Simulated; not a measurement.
# K6Ti: a trial structure relaxed, part 3 of 3

Where does this trial cell of K6Ti go when cell and atoms are let free?

DFT PBE, scalar-relativistic, plane waves, PAW. The steps go on from the part before.

### Step 4. Spin check on a coarse mesh

File input.yaml:

```yaml
crystal:
  lattice:
    - [-5.3333517251, 5.3333517251, 5.3333517251]
    - [5.3333517251, -5.3333517251, 5.3333517251]
    - [5.3333517251, 5.3333517251, -5.3333517251]
  atoms:
    - { symbol: K, position: [0.0, 0.3226375645, 0.3226375645] }
    - { symbol: K, position: [0.0, 0.6773624355, 0.6773624355] }
    - { symbol: K, position: [0.3226375645, 0.0, 0.3226375645] }
    - { symbol: K, position: [0.6773624355, 0.0, 0.6773624355] }
    - { symbol: K, position: [0.3226375645, 0.3226375645, 0.0] }
    - { symbol: K, position: [0.6773624355, 0.6773624355, 0.0] }
    - { symbol: Ti, position: [0.0, 0.0, 0.0], spin: 1.0 }
basis:
  ecutwfc: 420
kpoints:
  mp_grid: { grid: [2, 2, 2] }
hamiltonian:
  xc: pbe
scf:
  occupations: { method: gaussian, width: 0.1 }
  lower_state_search: "off"
output:
  forces: true
  stress: true
  eigenvalues: true
  populations: true
magnetization:
  spin_polarized: true
```

The run is started by

```console
$ dft run input.yaml --threads 1 --pin off --max-ram 2560MiB --backend cpu --events-out ev --progress --plain --runs-dir out
```

Standard output, cut to the lines that bear on the results:

```text
[...]
SCF converged after 21 iterations
Magnetization: 5.6696 μB (35.8348 up, 30.1652 down)
Absolute magnetization: 5.6697 μB (∫|ρ↑−ρ↓|, with the PAW one-centre terms)
Spin contamination: 0.0436 ħ² per cell (⟨S²⟩ above its minimum at these occupations)
[...]
Free energy (F): -11721.413329 eV
[...]
E sigma→0 (E₀):  -11721.398592 eV
Entropy (-TS):   -0.029476 eV (-4.211 meV/atom)
Fermi energy:    1.055665 eV
[...]
       -0.000000      -0.000000       0.090075
  P = ⅓ Tr σ = 0.0901 GPa (0.901 kbar)
--- Band table (eV; the first three rows and the last of 6) ---
[...]
--- Löwdin populations: 7 sites ---
  site symbol       q [e]    m [muB]
     0      K      8.8743     0.3125
     1      K      8.8743     0.3125
     2      K      8.8743     0.3125
     3      K      8.8743     0.3125
     4      K      8.8743     0.3125
     5      K      8.8743     0.3125
     6     Ti     12.0711     3.1949
  spilling = 0.010346 (of n_electrons = 66.000000)
```

Run time: 47 s. Hardware: 1 thread of Intel Xeon at 2.50GHz (Skylake/Cascade Lake), shared host; peak memory 0.83 GiB.

Site by site:

| atom | moment in the atom's sphere (μB) | Löwdin electrons |
| --- | --- | --- |
| K1 | 0.07 | 8.87 |
| K2 | 0.07 | 8.87 |
| K3 | 0.07 | 8.87 |
| K4 | 0.07 | 8.87 |
| K5 | 0.07 | 8.87 |
| K6 | 0.07 | 8.87 |
| Ti7 | 2.52 | 12.07 |

The Löwdin counts miss 0.68 of the 66 electrons, which the atomic orbitals do not span, so they are no charges.

The same cell is solved with trial moments on Ti. The largest site moment that stays is 2.52 μB and the cell's total 5.67 μB. The workflow keeps spin only above 0.25 μB on a site, so spin is kept from here on.

### Step 5. Final relaxation

The end of the coarse run is made exact in the group found at a tolerance of 0.06 Å and reduced to its primitive cell.

input.yaml, as its differences from that of step 4:

```diff
@@ -12,3 +12,3 @@
     - { symbol: K, position: [0.6773624355, 0.6773624355, 0.0] }
-    - { symbol: Ti, position: [0.0, 0.0, 0.0], spin: 1.0 }
+    - { symbol: Ti, position: [0.0, 0.0, 0.0], spin: 2.77 }
 basis:
@@ -16,3 +16,3 @@
 kpoints:
-  mp_grid: { grid: [2, 2, 2] }
+  mp_grid: { grid: [6, 6, 6] }
 hamiltonian:
@@ -21,3 +21,2 @@
   occupations: { method: gaussian, width: 0.1 }
-  lower_state_search: "off"
 output:
@@ -29 +28,6 @@
   spin_polarized: true
+relax:
+  adjacent_minimum: "off"
+  f_tol: 0.01
+  max_steps: 80
+  cell: { stress_tol: 0.05 }
```

The run is started by

```console
$ dft run input.yaml --threads 1 --pin off --max-ram 2560MiB --backend cpu --events-out ev --progress --plain --runs-dir out
```

Standard output:

```text
Warning: where an SCF of this run starts from atoms to list the orders of its open shells, Ti (site 6, from 0) starts with 2.00 μB on its 3d shell, in the place of the 2.77 μB that the deck gives it: its open shells can hold no more by Hund's first rule. To start from spheres of the given moment, type scf.initial_density.shell_occupations: []
Warning: RAYON_NUM_THREADS=1 ignored (pool sized by the plan → 1); use --threads N
[... 9 set-up lines as earlier in the session ...]
Crystal: 7 atoms, lattice volume = 606.821 Å³
Basis set: ecut = 420 eV, 11849 PW (Γ), exchange–correlation on 128×128×128 points (8 copies of the dense FFT grid, shifted against one another)
Bands: 42, of which v1, the nominal top of the filled ones, is band 33 counted from 1 (32 counted from 0)
[... 1 set-up line as earlier in the session ...]
Space group: Im-3m (ITA 229), of the structure as read, at distance tolerance 8.5e-5 Å
Magnetic group: BNS 229.140 (UNI 1642), of the structure as read, at distance tolerance 8.5e-5 Å
k-points: 16 of 216
[... 5 set-up lines as earlier in the session ...]
Initial density: superposition of atomic densities (chi_scale 0.1, normalization cell, long waves kept (reshape's long-wave potential 0.02 eV rms))
Starting moments: Σ|m| = 2.77 μB on 1 of 7 sites
[... 2 set-up lines as earlier in the session ...]
iter 1 solved again at ethr=6.22e-4 eV; its pass at ethr=3.10e-3 eV (dr2=4.11e-1 eV) is discarded
SCF iter   1: F=—  HF=-11721.036335 eV  |F-HF|=—  |Δ(HF+E_count)|=         —  Δρ=6.39e-3 (↑6.39e-3 ↓3.57e-3)  dr2=4.64e-1  dr2_m=5.16e-2  M=3.027 μB ∫|m|=3.031 μB  β_m=0.30  ethr=6.22e-4  ⟨swp⟩=1.0  Hψ=8073  notcnv=0
Mixer restart at iter 1: flushing history
eigensolver tolerance schedule calibrated: the retry pair's looser diagonalisation under-reported the residual by θ = 0.11 (0.16/decade); ethr = c·dr2/N_el runs at the constant in force after the calibration composes with the one it found (an armed cap, an earlier calibration), c = 3.7e-2
preconditioner: auto → Kerker (q_TF=auto, 1.885 Å⁻¹)  [metal: Δε(μ)=0.011 eV  Ē_g=1.509 eV  σ=0.100 eV  W_gap=0.06  n_scr=78 (ndim 8)  ℏωp=4.8 eV  f_vac=0.010  D(μ)=24.63/eV (n_scr^D=200)]
spin=Collinear: Kerker preconditioning applied to the charge; magnetization (m = ρ↑ − ρ↓) channel mixes plain (no charge-response kernel on spin).
SCF iter   2: F=—  HF=-11720.979207 eV  |F-HF|=—  |Δ(HF+E_count)|=   5.71e-2  Δρ=6.85e-3 (↑6.85e-3 ↓2.60e-3)  dr2=2.79e-1  dr2_m=8.92e-2  M=3.395 μB ∫|m|=3.403 μB  β_m=0.51  ethr=2.61e-4  ⟨swp⟩=3.0  Hψ=2761  notcnv=0
SCF iter   3: F=—  HF=-11721.296560 eV  |F-HF|=—  |Δ(HF+E_count)|=         —  Δρ=6.64e-3 (↑6.64e-3 ↓1.64e-3)  dr2=1.98e-1  dr2_m=6.98e-2  M=3.606 μB ∫|m|=3.659 μB  β_m=1.00  ethr=1.57e-4  ⟨swp⟩=2.0  Hψ=1795  notcnv=0
Mixer restart at iter 3: flushing history
SCF iter   4: F=—  HF=-11721.477523 eV  |F-HF|=—  |Δ(HF+E_count)|=   1.81e-1  Δρ=6.59e-3 (↑6.59e-3 ↓5.87e-4)  dr2=8.56e-1  dr2_m=6.18e-2  M=4.197 μB ∫|m|=4.306 μB  β_m=0.51  ethr=2.81e-5  ⟨swp⟩=3.0  Hψ=2838  notcnv=0  defer=4
SCF iter   5: F=—  HF=-11721.553681 eV  |F-HF|=—  |Δ(HF+E_count)|=   7.62e-2  Δρ=2.40e-3 (↑2.40e-3 ↓7.48e-4)  dr2=8.88e-2  dr2_m=6.36e-3  M=4.141 μB ∫|m|=4.274 μB  β_m=0.48  ethr=2.81e-5  ⟨swp⟩=3.9  Hψ=3420  notcnv=0  defer=40
SCF iter   6: F=—  HF=-11721.542848 eV  |F-HF|=—  |Δ(HF+E_count)|=   1.08e-2  Δρ=8.50e-4 (↑8.50e-4 ↓3.94e-4)  dr2=5.47e-2  dr2_m=6.64e-4  M=4.164 μB ∫|m|=4.320 μB  β_m=0.71  ethr=2.81e-5  ⟨swp⟩=2.2  Hψ=2675  notcnv=0  defer=41
SCF iter   7: F=—  HF=-11721.540083 eV  |F-HF|=—  |Δ(HF+E_count)|=   2.76e-3  Δρ=7.95e-4 (↑7.95e-4 ↓2.41e-4)  dr2=1.08e-2  dr2_m=6.23e-4  M=4.141 μB ∫|m|=4.346 μB  β_m=0.81  ethr=2.81e-5  ⟨swp⟩=2.0  Hψ=1519  notcnv=0  defer=42
SCF iter   8: F=—  HF=-11721.540046 eV  |F-HF|=—  |Δ(HF+E_count)|=   3.76e-5  Δρ=2.44e-4 (↑2.44e-4 ↓8.68e-5)  dr2=2.79e-3  dr2_m=7.03e-5  M=4.132 μB ∫|m|=4.378 μB  β_m=0.91  ethr=6.08e-6  ⟨swp⟩=2.8  Hψ=2649  notcnv=0  defer=43
SCF iter   9: F=—  HF=-11721.540436 eV  |F-HF|=—  |Δ(HF+E_count)|=   3.90e-4  Δρ=3.42e-5 (↑2.74e-5 ↓3.42e-5)  dr2=8.63e-5  dr2_m=5.69e-7  M=4.117 μB ∫|m|=4.382 μB  β_m=0.95  ethr=1.57e-6  ⟨swp⟩=2.6  Hψ=1566  notcnv=0  defer=43
SCF iter  10: F=—  HF=-11721.540538 eV  |F-HF|=—  |Δ(HF+E_count)|=   1.01e-4  Δρ=1.63e-5 (↑1.57e-5 ↓1.63e-5)  dr2=1.24e-5  dr2_m=4.05e-8  M=4.113 μB ∫|m|=4.382 μB  β_m=0.93  ethr=4.85e-8  ⟨swp⟩=3.0  Hψ=2264  notcnv=0  defer=43
SCF iter  11: F=—  HF=-11721.540544 eV  |F-HF|=—  |Δ(HF+E_count)|=   5.97e-6  Δρ=1.19e-5 (↑1.19e-5 ↓5.02e-6)  dr2=3.87e-6  dr2_m=2.61e-7  M=4.113 μB ∫|m|=4.383 μB  β_m=0.97  ethr=6.94e-9  ⟨swp⟩=2.8  Hψ=2182  notcnv=0  defer=43
SCF iter  12: F=—  HF=-11721.540545 eV  |F-HF|=—  |Δ(HF+E_count)|=   1.42e-6  Δρ=1.81e-6 (↑1.81e-6 ↓1.40e-6)  dr2=1.32e-7  dr2_m=2.96e-9  M=4.114 μB ∫|m|=4.383 μB  β_m=0.98  ethr=2.18e-9  ⟨swp⟩=3.1  Hψ=1896  notcnv=0  defer=43
SCF iter  13: F=—  HF=-11721.540545 eV  |F-HF|=—  |Δ(HF+E_count)|=   1.44e-7  Δρ=7.29e-7 (↑7.29e-7 ↓6.72e-7)  dr2=2.02e-8  dr2_m=9.77e-10  M=4.114 μB ∫|m|=4.383 μB  β_m=0.99  ethr=7.41e-11  ⟨swp⟩=3.4  Hψ=2479  notcnv=0  defer=43
SCF iter  14: F=-11721.540545 eV  HF=-11721.540545 eV  |F-HF|=2.42e-9  |Δ(HF+E_count)|=   4.31e-8  Δρ=4.02e-7 (↑4.02e-7 ↓2.37e-7)  dr2=4.59e-9  dr2_m=1.95e-10  M=4.114 μB ∫|m|=4.383 μB  ethr=1.14e-11  ⟨swp⟩=7.4  Hψ=5298  notcnv=0
SCF 1 converged in 14 iterations: F = -11721.540545 eV  dr2 = 4.59e-9
relax step   1: F+E_penalty+E_count = -11721.54054526 eV  Δ(F+E_penalty+E_count) = +0.000e0 eV  max|allowed force component| = 5.555e-2 eV/Å  Δτ_max = 0.0000 Å  P = +0.093 GPa  Ω = 606.821 Å³  (14 SCF iters, dr2 threshold 1.00e-7 eV, accepted)
[... 14 lines left out ...]
relax step   2: F+E_penalty+E_count = -11721.54426059 eV  Δ(F+E_penalty+E_count) = -3.715e-3 eV  max|allowed force component| = 4.645e-2 eV/Å  Δτ_max = 0.0062 Å  P = +0.084 GPa  Ω = 610.202 Å³  energy of the carried Pulay correction = -2.952e-5 eV  (5 SCF iters, dr2 threshold 1.93e-7 eV, accepted)
[... 13 lines left out ...]
relax step   3: F+E_penalty+E_count = -11721.55684729 eV  Δ(F+E_penalty+E_count) = -1.259e-2 eV  max|allowed force component| = 5.709e-3 eV/Å  Δτ_max = 0.0406 Å  P = +0.024 GPa  Ω = 634.566 Å³  energy of the carried Pulay correction = -2.375e-4 eV  (7 SCF iters, dr2 threshold 1.35e-7 eV, accepted)
[... 14 lines left out ...]
relax step   4: F+E_penalty+E_count = -11721.55706170 eV  Δ(F+E_penalty+E_count) = -2.144e-4 eV  max|allowed force component| = 5.685e-3 eV/Å  Δτ_max = 0.0000 Å  P = +0.024 GPa  Ω = 634.566 Å³  stress off target by 2.38e-2 GPa  SCF on the basis re-selected at this cell (its energy is not comparable with the rows above)  (8 SCF iters)
basis re-selected at this cell: Δ(F+E_penalty+E_count) = -2.144e-4 eV, ΔP = -0.000 GPa vs the last step (what re-selecting the basis moved, of the pressure what is left beyond the Pulay correction that the steps carried, after the strain that the cell walked since its last selection, with what the two solves' SCF thresholds leave and, on support functions, any second-order correction that the steps lacked; it is no measure of the basis error at this ecutwfc). This SCF's stress stands 2.38e-2 GPa from its target on what of the cell is left free (relax.cell.stress_tol is 5.00e-2 GPa) and its largest allowed force component is 5.69e-3 eV/Å (relax.f_tol is 1.00e-2 eV/Å): within both
SCF converged after 8 iterations
Magnetization: 4.1532 μB (35.0766 up, 30.9234 down)
Absolute magnetization: 4.4697 μB (∫|ρ↑−ρ↓|, with the PAW one-centre terms)
Spin contamination: 0.1561 ħ² per cell (⟨S²⟩ above its minimum at these occupations)
Per-site moments (μB) at R_I (Å): [(0.03585223344419097, 1.4213652150623644), (0.03585223344419084, 1.4213652150623648), (0.035852233444190765, 1.4213652150623644), (0.03585223344419059, 1.4213652150623648), (0.03585223344419094, 1.4213652150623644), (0.03585223344419083, 1.4213652150623648), (2.412419857370858, 1.4213652150623644)]
Free energy (F): -11721.557062 eV
Harris-Foulkes:  -11721.557062 eV  (|F-HF|=1.09e-11)
Internal energy: -11721.527772 eV  (E = F + TS)
E sigma→0 (E₀):  -11721.542417 eV
Entropy (-TS):   -0.029290 eV (-4.184 meV/atom)
Fermi energy:    0.866672 eV
--- Per-component energies (eV) ---
  E_band       = -1210.494057
  E_kinetic    = 1784.281347
  E_local      = -7258.188459  (includes V_loc(G=0)·N_el)
  E_nonlocal   = 92.553943
  E_hartree    = 2807.686177
  E_xc         = -896.534608
  E_vxc        = -1095.497261  (∫ρ·V_xc dr)
  E_paw        = -5741.927028  (= ΣΔE_a)
  E_vpaw       = -349.016228  (= ΣTr[D̂ρ^β])
  E_aug_tail   = 0.000104  (compensation charges beyond the density's cutoff)
  E_ewald      = -2509.399247
  E_smearing   = -0.029290  (= −TS)
  E_closure    = 0.000000  (closes the sum)
  Σ components = -11721.557062   (vs F -11721.557062, Δ=0.00e0)
--- Forces (eV/Å), atoms counted from 1 ---
  atom   1  K      0.00568524     0.00000000    -0.00000000
  atom   2  K     -0.00568524    -0.00000000    -0.00000000
  atom   3  K     -0.00000000     0.00568524    -0.00000000
  atom   4  K      0.00000000    -0.00568524     0.00000000
  atom   5  K      0.00000000    -0.00000000     0.00568524
  atom   6  K      0.00000000     0.00000000    -0.00568524
  atom   7  Ti    -0.00000000     0.00000000     0.00000000
  max |Σ_I F_I| component: 8.67e-19 eV/Å
--- Stress (GPa, compression-positive) ---
        0.023826       0.000000       0.000000
       -0.000000       0.023826       0.000000
        0.000000      -0.000000       0.023826
  P = ⅓ Tr σ = 0.0238 GPa (0.238 kbar)
--- Band table (eV; the first three rows and the last of 32) ---
  k-point 0 ↑: bands = ["-56.6676", "-32.9959", "-32.9959", "-32.9959", "-31.3193", "-31.3181", "-31.3181", "-31.3115", "-31.3115", "-31.3115", "-14.8883", "-14.8640", "-14.8640", "-14.7983", "-14.7983", "-14.7983", "-14.7954", "-14.7954", "-14.7954", "-14.7914", "-14.7914", "-14.7914", "-14.7778", "-14.7778", "-14.7778", "-14.7705", "-14.7705", "-14.7705", "-1.6243", "0.4193", "0.4193", "0.4193", "0.4239", "1.0001", "1.0001", "1.0001", "1.0261", "1.0261", "1.9927", "1.9927", "1.9927", "2.0693"]
[... 3 lines left out ...]
--- Relaxed structure (3 steps of the walk, 3 accepted, 1 SCFs on fresh bases) ---
  F+E_penalty+E_count = -11721.55706170 eV   max|allowed force component| = 5.685e-3 eV/Å   (the final SCF, on the basis selected at the relaxed cell)
  cell:  # Å, volume = 634.5661 Å³
    - [-5.413427017991566, 5.413427017991566, 5.413427017991566]
    - [5.413427017991566, -5.413427017991566, 5.413427017991566]
    - [5.413427017991566, 5.413427017991566, -5.413427017991566]
  atoms:
    - { symbol: K, position: [1.8586258862993816e-19, 0.318258087090185, 0.318258087090185] }
    - { symbol: K, position: [1.8586258862993823e-19, 0.6817419129098149, 0.6817419129098149] }
    - { symbol: K, position: [0.318258087090185, 1.8586258862993857e-19, 0.318258087090185] }
    - { symbol: K, position: [0.6817419129098149, 1.8586258862993838e-19, 0.6817419129098149] }
    - { symbol: K, position: [0.318258087090185, 0.318258087090185, 2.3232823578742287e-19] }
    - { symbol: K, position: [0.6817419129098149, 0.6817419129098149, 2.323282357874228e-19] }
    - { symbol: Ti, position: [1.8586258862993813e-19, 1.858625886299379e-19, 2.323282357874225e-19] }
--- Löwdin populations: 7 sites ---
  site symbol       q [e]    m [muB]
     0      K      8.8745     0.1235
     1      K      8.8745     0.1235
     2      K      8.8745     0.1235
     3      K      8.8745     0.1235
     4      K      8.8745     0.1235
     5      K      8.8745     0.1235
     6     Ti     12.0996     2.9425
  spilling = 0.009901 (of n_electrons = 66.000000)
```

Wall time 9.9 min (1 thread of Intel Xeon at 2.50GHz (Skylake/Cascade Lake), shared host); peak memory 1.2 GiB.

The steps of the relaxation:

```
step  E - E(step 1) (eV/cell)  largest force component (eV/Å)  pressure (GPa)  volume (Å³)
   1                   0.0000                          0.0556            0.09       606.82
   2                  -0.0037                          0.0464            0.08       610.20
   3                  -0.0163                          0.0057            0.02       634.57
   4                  -0.0165                          0.0057            0.02       634.57
```

Step 1 is the start. Step 4 repeats the geometry before it on a plane-wave basis chosen anew for that cell, so its energy need not be comparable with the rows above.

Lengths and angles in the start's conventional setting:

|  | before | after | change |
| --- | --- | --- | --- |
| a (Å) | 10.667 | 10.827 | +1.5 % |
| b (Å) | 10.667 | 10.827 | +1.5 % |
| c (Å) | 10.667 | 10.827 | +1.5 % |
| volume (Å³/atom) | 86.69 | 90.65 | +4.6 % |
| shortest distance (Å) | 3.441 | 3.446 | +0.1 % |
| space group (0.01 Å) | Im-3m | Im-3m | same |

Forces and stress were held to the start's 48 operations: a distortion of lower symmetry was not tested.

Per atom:

| atom | moment in the atom's sphere (μB) | Löwdin electrons |
| --- | --- | --- |
| K1 | 0.04 | 8.87 |
| K2 | 0.04 | 8.87 |
| K3 | 0.04 | 8.87 |
| K4 | 0.04 | 8.87 |
| K5 | 0.04 | 8.87 |
| K6 | 0.04 | 8.87 |
| Ti7 | 2.41 | 12.10 |

The Löwdin counts miss 0.65 of the 66 electrons, which the atomic orbitals do not span, so they are no charges.

### Step 6. What came out

This closing draws on all 3 parts. Changes of volume or cell count from the first structure of part 1.

| quantity | value |
| --- | --- |
| symmetry at the end (tolerance 0.05 Å) | space group Im-3m (No. 229) |
| conventional cell | a = 10.827 Å, b = 10.827 Å, c = 10.827 Å, α = 90.00°, β = 90.00°, γ = 90.00° |
| volume | 90.65 Å³/atom |
| energy over the elements | +0.69 eV/atom |
| gap on the mesh | none (metal) |
| total moment | 4.15 μB/cell |

The space group Im-3m (No. 229) is kept, and the volume per atom grows by 105.4 % from the first guess. With a positive formation energy it can't be a ground state. No finished test with a distortion of lower symmetry is shown, so the end may be a saddle point. Other magnetic orders were not searched.
